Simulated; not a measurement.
# RbLuO2: the effect of screening

Crystal: RbLuO2.

```
Lu Rb O
1.0
     1.70000    0.98150    6.38333
    -1.70000    0.98150    6.38333
     0.00000   -1.96299    6.38333
Lu Rb O
1 1 2
Cartesian
  0.0000 0.0000 9.5750
  0.0000 0.0000 0.0000
  0.0000 0.0000 14.8795
  0.0000 0.0000 4.2704
```

Alike in all runs:

* Program: an electronic-structure code
* Task: single point
* Functional: HSE06 form with a typed share of exact exchange
* Potentials or basis: built-in PAW
* Cutoff: 420 eV (not typed: the program's choice for these potentials)
* k mesh: 5 × 5 × 5
* Occupations: fermi-dirac, width 0.05 eV
* Spin: no spin polarisation
* Share of exact exchange: 0.25

| screening | gap on the mesh (eV) | pressure (GPa) |
| --- | --- | --- |
| 0.1 | 5.47 | 3.7 |
| 0.15 | 5.30 | 3.8 |
| 0.2 | 5.14 | 3.8 |
| 0.3 | 4.88 | 3.9 |
| 0.4 | 4.66 | 4.0 |
| 0.6 | ? | ? |

Question: What does the run with screening 0.6 give?

Answer: gap on the mesh 4.33 eV; pressure 4.3 GPa.

Worked out: A parabola through the other rows of the gap on the mesh, of slope -0.767 eV per unit of screening there, extrapolates to 4.40 eV, against the run's 4.33. A straight line through the other rows of the pressure, of slope 0.931 GPa per unit of screening, extrapolates to 4.2 GPa, against the run's 4.3.

Caveats: all runs use coarse meshes; odd divisions of the mesh miss points on the zone boundary, where band edges often lie, so the gap on the mesh can be too wide; spin-orbit coupling is left out, which moves the levels of the heavy elements; the PAW data sets come from PBE, with cores solved anew for the run's functional, which leaves a small shift of forces and pressure; the thresholds are loose for stress.

A k mesh can miss the band edges.

Cost: 6 timed runs behind this (inputs of 4 atoms) took 57 to 63 s of wall time each (median 58 s), on 2 threads of Intel Xeon Platinum 8259CL (Skylake/Cascade Lake). Launch command: `dft run input.yaml --threads 2 --pin off --max-ram 5632MiB --backend cpu --events-out ev --progress --plain --runs-dir out`. The hosts were shared with other jobs. The program was a development build.
